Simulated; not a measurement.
# C7H5ClO: single points with varied inputs, part 2 of 2

Gaussian basis; the settings change from run to run.

**9. B3LYP/STO-3G**

Options: coordinates scaled by 1.05, high accuracy.

Input file in.yaml:

```yaml
crystal:
  periodic: [false, false, false]
  atoms:
    - {symbol: O, position_ang: [2.722402, -1.753281, -0.681877]}
    - {symbol: C, position_ang: [1.745482, -1.696333, 0.086543]}
    - {symbol: Cl, position_ang: [1.563418, -2.996255, 1.428601]}
    - {symbol: C, position_ang: [0.624267, -0.626460, 0.049148]}
    - {symbol: C, position_ang: [0.737694, 0.401819, -0.988891]}
    - {symbol: C, position_ang: [-0.269519, 1.440574, -1.093747]}
    - {symbol: C, position_ang: [-1.394226, 1.460247, -0.165568]}
    - {symbol: C, position_ang: [-1.509443, 0.439657, 0.867026]}
    - {symbol: C, position_ang: [-0.503529, -0.603874, 0.977302]}
    - {symbol: H, position_ang: [1.623026, 0.366529, -1.701254]}
    - {symbol: H, position_ang: [-0.179801, 2.237967, -1.900225]}
    - {symbol: H, position_ang: [-2.184147, 2.275604, -0.248192]}
    - {symbol: H, position_ang: [-2.387090, 0.455938, 1.590565]}
    - {symbol: H, position_ang: [-0.588512, -1.402132, 1.780558]}
basis:
  gaussian: {orbitals: STO-3G}
hamiltonian: {xc: {name: B3LYP}}
accuracy: high
output: {forces: true}
```

Started as:

```sh
dft run in.yaml --threads 2 --pin off --events-out ev --progress --plain --max-ram 31744MiB --backend cpu
```

Log, shortened:

```text
Functional definition: B3LYP
  name "B3LYP"
  cite "Stephens, Devlin, Chabalowski & Frisch, J. Phys. Chem. 98, 11623 (1994) doi:10.1021/j100096a001"
  cite "Becke, Phys. Rev. A 38, 3098 (1988) doi:10.1103/PhysRevA.38.3098"
  cite "Lee, Yang & Parr, Phys. Rev. B 37, 785 (1988) doi:10.1103/PhysRevB.37.785"
  cite "Vosko, Wilk & Nusair, Can. J. Phys. 58, 1200 (1980) doi:10.1139/p80-159"
[...]
1205 factors; integrals over basis functions are off by at most 3.1e-8 eV
[...]
mean field -21654.66362282 eV, -795.7942100805 hartree, gradient 3.3e-8 eV, S^2 0.000000; 0 other end points of the search recorded, 0 dependent functions left out
[...]
reference -21654.66366460 eV, -795.7942116157 hartree; 36, 36 occupied and 18, 18 virtual orbitals, 1205 factors
Total energy: -21654.66366460 eV, -795.7942116157 hartree
[...]
Atom 4 at     0.737694     0.401819    -0.988891 Å, force    -0.639855     0.083600     0.462314 eV/Å
Atom 5 at    -0.269519     1.440574    -1.093747 Å, force    -0.052144    -0.547941     0.545843 eV/Å
Atom 6 at    -1.394226     1.460247    -0.165568 Å, force     0.545682    -0.552281     0.048773 eV/Å
Atom 7 at    -1.509443     0.439657     0.867026 Å, force     0.629325    -0.023570    -0.508042 eV/Å
Atom 8 at    -0.503529    -0.603874     0.977302 Å, force    -0.022566     0.568270    -0.502249 eV/Å
Atom 9 at     1.623026     0.366529    -1.701254 Å, force    -1.064867     0.050011     0.849610 eV/Å
Atom 10 at    -0.179801     2.237967    -1.900225 Å, force    -0.117707    -0.998577     1.014577 eV/Å
Atom 11 at    -2.184147     2.275604    -0.248192 Å, force     0.989444    -1.017630     0.099519 eV/Å
Atom 12 at    -2.387090     0.455938     1.590565 Å, force     1.099856    -0.018046    -0.908905 eV/Å
Atom 13 at    -0.588512    -1.402132     1.780558 Å, force     0.167519     0.904411    -0.970041 eV/Å
Dipole moment:    -0.438100     0.611431    -0.191456 e Å
```

It took 4 s on 2 threads of AMD EPYC 7R13, shared host; peak memory 0.25 GiB.

Largest force 1.428 eV/Å, dipole 3.73 D.

**10. SVWN5/def2-SVPD**

This run has atoms shaken by 0.08 Å.

Input file in.yaml:

```yaml
crystal:
  periodic: [false, false, false]
  atoms:
    - {symbol: O, position_ang: [2.614774, -1.740895, -0.813429]}
    - {symbol: C, position_ang: [1.581486, -1.529885, 0.115877]}
    - {symbol: Cl, position_ang: [1.575655, -2.843479, 1.415870]}
    - {symbol: C, position_ang: [0.690517, -0.617120, -0.031730]}
    - {symbol: C, position_ang: [0.745384, 0.296496, -0.867975]}
    - {symbol: C, position_ang: [-0.307162, 1.251322, -1.150122]}
    - {symbol: C, position_ang: [-1.342858, 1.293203, -0.146452]}
    - {symbol: C, position_ang: [-1.401748, 0.352247, 0.780467]}
    - {symbol: C, position_ang: [-0.526278, -0.585806, 0.911254]}
    - {symbol: H, position_ang: [1.587004, 0.353853, -1.627916]}
    - {symbol: H, position_ang: [-0.123749, 2.176291, -1.779406]}
    - {symbol: H, position_ang: [-2.117516, 2.135229, -0.226324]}
    - {symbol: H, position_ang: [-2.318770, 0.481687, 1.414663]}
    - {symbol: H, position_ang: [-0.661733, -1.282905, 1.569684]}
basis:
  gaussian: {orbitals: def2-SVPD}
hamiltonian: {xc: {name: SVWN5}}
```

Same command.

Log:

```text
Functional definition: SVWN5
  name "SVWN5"
  cite "Dirac, Proc. Camb. Phil. Soc. 26, 376 (1930) doi:10.1017/S0305004100016108"
  cite "Slater, Phys. Rev. 81, 385 (1951) doi:10.1103/PhysRev.81.385"
  cite "Vosko, Wilk & Nusair, Can. J. Phys. 58, 1200 (1980) doi:10.1139/p80-159"
  exchange = slater_x
  correlation = vwn5_c
1964 factors; their error is unknown
mean field evaluation 1: about -21755.3941 eV, gradient 8.8e1 eV
mean field evaluation 2: about -21626.0373 eV, gradient 2.1e2 eV
mean field evaluation 4: about -21773.9564 eV, gradient 2.0e1 eV
mean field evaluation 8: about -21774.7671 eV, gradient 1.2e0 eV
mean field evaluation 16: about -21774.6488 eV, gradient 6.0e-2 eV
mean field -21774.64881604 eV, -800.2035846023 hartree, gradient 7.3e-5 eV, S^2 0.000000; 0 other end points of the search recorded, 0 dependent functions left out
reference -21774.64887017 eV, -800.2035865916 hartree; 36, 36 occupied and 194, 194 virtual orbitals, 1964 factors
Total energy: -21774.64887017 eV, -800.2035865916 hartree
```

Wall time 3 s (2 threads of AMD EPYC 7R13, shared host); peak memory 0.39 GiB.

**11. All runs side by side**

```
               level  charge  multiplicity              geometry  functions  energy (eV)   time
        wPBEh/STO-3G       0             1               relaxed         54   -21643.505  1.3 s
 r2SCAN0/aug-cc-pVTZ       0             1                shaken        533   -21878.697  4.2 s
   SVWN5/aug-cc-pVDZ       1             2               relaxed        256   -21779.799   90 s
wB97M-V/ANO-RCC-VTZP       0             1                shaken        344   -21938.669  2 min
r2SCAN0/ANO-RCC-VTZP       0             1  shaken, point charge        344   -21949.778   11 s
B2GP-PLYP/def2-mTZVP       0             1               relaxed        194   -21896.185   69 s
          B97/STO-3G       0             1               relaxed         54   -21651.732  2.5 s
        B3LYP/STO-3G       0             1                scaled         54   -21654.664    4 s
     SVWN5/def2-SVPD       0             1                shaken        230   -21774.649    3 s
```

**12. Summary of results**

What follows sums up all 2 parts.

| quantity | value |
| --- | --- |
| runs | 9 |
| quickest | wPBEh/STO-3G, 1.3 s |
| slowest | wB97M-V/ANO-RCC-VTZP, 2 min |
| spread of total energies, same state and geometry | 252.7 eV |

What this shows: Run time spans a factor of 92, from wPBEh/STO-3G to wB97M-V/ANO-RCC-VTZP. The jobs differ in tasks and options as well as level. The totals spread over 253 eV; they can't be compared across methods or bases. At the PBE0-D4/def2-TZVP geometry and in the same state, runs without warnings or point charges leave forces up to 0.87 eV/Å (B2GP-PLYP/def2-mTZVP), against 95.2 eV/Å where the atoms were moved.
